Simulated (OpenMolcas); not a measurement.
# Cr²⁺ among point charges: CASSCF levels and susceptibility, part 2 of 2

How does a field of 6 point charges split the states of Cr²⁺, and what χT follows?

OpenMolcas 26.06; ANO-RCC-VTZP, DKH2, active space 4 electrons in 5 orbitals (3d), orbitals: per spin and parity. Surroundings: 6 point charges of -1 e arranged as a trigonal prism (D3h), 1.68 Å from the ion, with a polar angle of 44.7° against the regular 49.1°. The active orbitals were held to one l. The steps go on from the part before.

## 6. RASSI: spin-orbit coupling between the states

a.inp reads:

```
&RASSI
NrOfJobIphs=3 5 45 50
1 2 3 4 5
1 2 3 4 5 6 7 8 9 10 11 12 13 14 15 16 17 18 19 20 21 22 23 24 25 26 27
28 29 30 31 32 33 34 35 36 37 38 39 40 41 42 43 44 45
1 2 3 4 5 6 7 8 9 10 11 12 13 14 15 16 17 18 19 20 21 22 23 24 25 26 27
28 29 30 31 32 33 34 35 36 37 38 39 40 41 42 43 44 45 46 47 48 49 50
IphNames
JOB001
JOB002
JOB003
EJob
SpinOrbit
DIPRint=1.0
SOCoupling=1000.0
Subsets=2
Property=9
'ANGMOM' 1 'ANGMOM' 2 'ANGMOM' 3 'MLTPL  1' 1 'MLTPL  1' 2 'MLTPL  1' 3
'AMFI' 1 'AMFI' 2 'AMFI' 3
SOProperty=3
'ANGMOM' 1 'ANGMOM' 2 'ANGMOM' 3
```

Standard output:

```text
SPIN-FREE ENERGIES:
  (Shifted by EMIN (a.u.) =      -1052.6886366932)

 SF State       Relative EMIN(au)   Rel lowest level(eV)    D:o, cm**(-1)      L_eff

     1             0.0000000000        0.0000000000              0.0000         2.0
     2             0.0000000439        0.0000011955              0.0096         2.0
     3             0.0086004483        0.2340301197           1887.5802         2.0
     4             0.0492262807        1.3395153378          10803.9198         2.0
     5             0.0492262915        1.3395156314          10803.9222         2.0
     6             0.0740454800        2.0148801551          16251.1044         4.0
     7             0.0740454928        2.0148805033          16251.1072         4.0
     8             0.0855285760        2.3273511153          18771.3527         5.0
     9             0.0855285760        2.3273511153          18771.3527         5.0
    10             0.0855437881        2.3277650595          18774.6914         4.5
    11             0.0855437881        2.3277650595          18774.6914         4.5
    12             0.0869077159        2.3648794240          19074.0389         4.1
    13             0.0921138167        2.5065446440          20216.6460         3.1
    14             0.0921138252        2.5065448757          20216.6478         3.1
    15             0.0974150380        2.6507982254          21380.1296         4.4
    16             0.0974150752        2.6507992364          21380.1377         4.4
    17             0.1008768863        2.7449999153          22139.9174         4.8
    18             0.1008768863        2.7449999153          22139.9174         4.8
    19             0.1045684441        2.8454523212          22950.1207         2.5
    20             0.1045684579        2.8454526980          22950.1238         2.5
    21             0.1136380540        3.0922489785          24940.6700         2.2
    22             0.1165073792        3.1703272951          25570.4141         3.1
    23             0.1165073792        3.1703272951          25570.4141         3.1
    24             0.1180524175        3.2123699288          25909.5108         3.9
    25             0.1180524175        3.2123699288          25909.5108         3.9
    51             0.1233952001        3.3577544512          27082.1161         5.5
    52             0.1233952001        3.3577544512          27082.1161         5.5
    53             0.1243529207        3.3838153559          27292.3114         3.7
    26             0.1278757667        3.4796768778          28065.4867         3.7
    54             0.1305402268        3.5521805318          28650.2682         6.0
    55             0.1305402268        3.5521805318          28650.2682         6.0
    56             0.1353484133        3.6830179531          29705.5431         4.3
    57             0.1353484201        3.6830181360          29705.5446         4.3
    27             0.1359173444        3.6984993571          29830.4091         3.4
    58             0.1362579205        3.7077669041          29905.1569         3.9
    59             0.1362579253        3.7077670344          29905.1579         3.9
    60             0.1391845892        3.7874056157          30547.4864         5.6
    61             0.1391845892        3.7874056157          30547.4864         5.6
    62             0.1412503859        3.8436188090          31000.8764         6.0
    63             0.1412503859        3.8436188090          31000.8764         6.0
Eigenvalues of complex Hamiltonian:
   -----------------------------------
  (Shifted by EMIN (a.u.) =      -1052.6886366932)

 SO State       Relative EMIN(au)   Rel lowest level(eV)    D:o, cm**(-1)     J-value

     1            -0.0006832277        0.0000000000              0.0000         2.0
     2            -0.0006832269        0.0000000214              0.0002         2.0
     3            -0.0005140796        0.0046027559             37.1237         2.3
     4            -0.0003280009        0.0096662136             77.9633         2.7
     5            -0.0001251620        0.0151857431            122.4813         2.7
     6            -0.0001251192        0.0151869064            122.4907         2.7
     7             0.0001840887        0.0236008830            190.3540         2.5
     8             0.0001840887        0.0236008830            190.3540         2.5
     9             0.0005408029        0.0333075691            268.6437         2.2
    10             0.0005408029        0.0333075691            268.6437         2.2
    11             0.0086226085        0.2532247051           2042.3950         2.5
    12             0.0086226085        0.2532247051           2042.3950         2.5
    13             0.0086936493        0.2551578237           2057.9866         3.1
    14             0.0086936497        0.2551578339           2057.9867         3.1
    15             0.0087169575        0.2557920715           2063.1022         3.3
    16             0.0481109775        1.3277579655          10709.0902         1.6
    17             0.0481110719        1.3277605335          10709.1109         1.6
    18             0.0486633471        1.3427887082          10830.3213         2.2
    19             0.0486633471        1.3427887080          10830.3213         2.2
    20             0.0491986834        1.3573559492          10947.8140         2.4
    21             0.0491986941        1.3573562427          10947.8164         2.4
    22             0.0497178546        1.3714833181          11061.7590         2.2
    23             0.0497178546        1.3714833181          11061.7590         2.2
    24             0.0502214822        1.3851877244          11172.2925         1.6
    25             0.0502214822        1.3851877244          11172.2925         1.6
    26             0.0729742794        2.0043228774          16165.9542         3.5
    27             0.0729742794        2.0043228774          16165.9542         3.5
    28             0.0738576504        2.0283606248          16359.8317         3.6
    29             0.0738576632        2.0283609733          16359.8346         3.6
    30             0.0749141650        2.0571098539          16591.7099         3.6
    31             0.0749141650        2.0571098527          16591.7099         3.6
    32             0.0848165000        2.3265661160          18765.0212         2.2
    33             0.0848165000        2.3265661160          18765.0212         2.2
    34             0.0850222303        2.3321643228          18810.1738         3.3
    35             0.0850222303        2.3321643228          18810.1738         3.3
    36             0.0854696223        2.3443384768          18908.3650         2.1
    37             0.0854696223        2.3443384768          18908.3650         2.1
    38             0.0855452662        2.3463968544          18924.9669         3.8
    39             0.0855452662        2.3463968544          18924.9669         3.8
    40             0.0860671026        2.3605967449          19039.4968         2.0
    41             0.0860671026        2.3605967449          19039.4968         2.0
Weights of the five most important spin-orbit-free states for each spin-orbit state.

 SO State  Total energy (au)           Spin-free states, spin, and weights
 -------------------------------------------------------------------------------------------------------
    1        -0.000683       1 2.0  0.5049    2 2.0  0.4871    3 2.0  0.0077   12 1.0  0.0001   27 1.0  0.0001
    2        -0.000683       2 2.0  0.5049    1 2.0  0.4871    3 2.0  0.0077   12 1.0  0.0001   27 1.0  0.0001
    3        -0.000514       1 2.0  0.4909    2 2.0  0.4908    3 2.0  0.0176   12 1.0  0.0001   27 1.0  0.0001
    4        -0.000328       1 2.0  0.4998    2 2.0  0.4998    4 2.0  0.0001    5 2.0  0.0001   13 1.0  0.0000
    5        -0.000125       1 2.0  0.9821    2 2.0  0.0100    3 2.0  0.0074   13 1.0  0.0001    4 2.0  0.0001
    6        -0.000125       2 2.0  0.9821    1 2.0  0.0100    3 2.0  0.0074   14 1.0  0.0001    5 2.0  0.0001
    7         0.000184       2 2.0  0.4963    1 2.0  0.4962    3 2.0  0.0068    4 2.0  0.0002    7 1.0  0.0001
    8         0.000184       2 2.0  0.4963    1 2.0  0.4963    3 2.0  0.0068    5 2.0  0.0002    6 1.0  0.0001
    9         0.000541       2 2.0  0.4998    1 2.0  0.4997    6 1.0  0.0001    7 1.0  0.0001   25 1.0  0.0001
   10         0.000541       2 2.0  0.4998    1 2.0  0.4997    6 1.0  0.0001    7 1.0  0.0001   25 1.0  0.0001
   11         0.008623       3 2.0  0.9928    2 2.0  0.0034    1 2.0  0.0034   13 1.0  0.0001   14 1.0  0.0001
   12         0.008623       3 2.0  0.9928    2 2.0  0.0034    1 2.0  0.0034   13 1.0  0.0001   14 1.0  0.0001
```

Time for these steps: 21 s (1 thread, shared host).

Spin-free states, with their symmetry labels:

```csv
state,degeneracy,E (cm-1),free-ion L (%)
5E,2,0,D (100)
5A1,1,1888,D (100)
5E,2,10804,D (100)
3E,2,16251,G (42)
3E,2,18771,H (100)
triplet,2,18775,H (51)
3A2,1,19074,H (57)
3E,2,20217,F (45)
3E,2,21380,H (63)
3E,2,22140,H (79)
3E,2,22950,P (57)
3A2,1,24941,P (54)
triplet,2,25570,F (95)
3E,2,25910,F (51)
1E,2,27082,I (73)
1A1,1,27292,G (87)
3A1,1,28065,G (83)
1E,2,28650,I (100)
1E,2,29706,I (36)
3A2,1,29830,H (39)
1E,2,29905,G (88)
singlet,2,30547,I (78)
singlet,2,31001,I (100)
triplet,2,32873,G (52)
```

With spin-orbit coupling:

| E (cm-1) | Degeneracy | Label | 2S+1 | g |
| --- | --- | --- | --- | --- |
| 0.0 | 2 | E | 5 | 0.00 0.00 5.92 |
| 37.1 | 1 | A1 | 5 |  |
| 78.0 | 1 | A2 | 5 |  |
| 122.5 | 2 | E | 5 | 0.00 0.00 2.09 |
| 190.4 | 2 | E | 5 | 0.00 0.00 6.02 |
| 268.6 | 2 |  | 5 | 0.00 0.00 10.01 |
| 2042 | 2 | E | 5 | 0.00 0.00 7.99 |
| 2058 | 2 | E | 5 | 0.00 0.00 4.00 |
| 2063 | 1 | A1 | 5 |  |
| 10709 | 2 |  | 5 | 0.00 0.00 4.01 |
| 10830 | 2 | E | 5 |  |
| 10948 | 2 | E | 5 | 0.00 0.00 4.00 |
| 11062 | 2 |  | 5 | 0.00 0.00 8.00 |
| 11172 | 2 | E | 5 | 0.00 0.00 12.01 |
| 16166 | 2 |  | 3 | 0.00 0.00 7.99 |
| 16360 | 2 | E | 3 | 0.00 0.00 3.99 |
| 16592 | 2 | E | 3 |  |
| 18765 | 2 | E | 3 | 0.00 0.00 6.69 |
| 18810 | 2 | E | 3 | 0.00 0.00 9.30 |
| 18908 | 2 | E | 3 | 0.00 0.00 10.01 |
| 18925 | 2 |  | 3 | 0.00 0.00 6.01 |
| 19039 | 2 |  | 3 | 0.00 0.00 14.00 |
| 19043 | 2 | E | 3 | 0.00 0.00 2.01 |
| 19185 | 1 | A1 | 3 |  |

The table of states holds 24 of 58 computed; the rest, higher up, is left out. Labels of spin-orbit levels are those of the rotation subgroup (D3 for D3h). Principal g values are given for doublets only; a zero marks a field direction without first-order Zeeman splitting.

Powder χT (cm³ K/mol): 1.15 at 2 K, 1.23 at 5 K, 1.37 at 10 K, 1.58 at 20 K, 1.88 at 50 K, 2.19 at 100 K, 2.39 at 150 K, 2.52 at 200 K, 2.62 at 250 K, 2.69 at 300 K.

## 7. Outcome

This closing draws on all 2 parts.

| quantity | value |
| --- | --- |
| method | CASSCF |
| spin-free ground state | 5E, 2-fold in its orbital part |
| first state of the same spin within the active space | 5A1 at 1890 cm⁻¹ |
| lowest level | 2-fold E, g = 0.00, 0.00, 5.92 |
| next level | 37.1 cm⁻¹ |
| χT at 300 K | 2.69 cm³ K/mol |
| effective moment at 300 K | 4.64 μB |

In words: The spin-free ground state (5E) comes to 100 % from free-ion D terms and keeps the highest spin of the shell. χT at 300 K is 2.69, against 3.01 cm³ K/mol for the spin alone, so spin-orbit coupling lowers it. An active space of the d shell alone favours high spin; real ions in strong fields can be low spin. The field of point charges can differ much from that of real complexes. With metal d orbitals alone active, the gaps between spin states are rough; where two lie within a few thousand cm-1, their order is open. This is an electrostatic model: the charges have no orbitals.

Cost: the OpenMolcas run behind this took 21 s of wall time on one thread (processor not recorded). Command: `OMP_NUM_THREADS=1 MOLCAS_MEM=1689 MOLCAS_PROJECT=a pymolcas a.inp > a.log`.
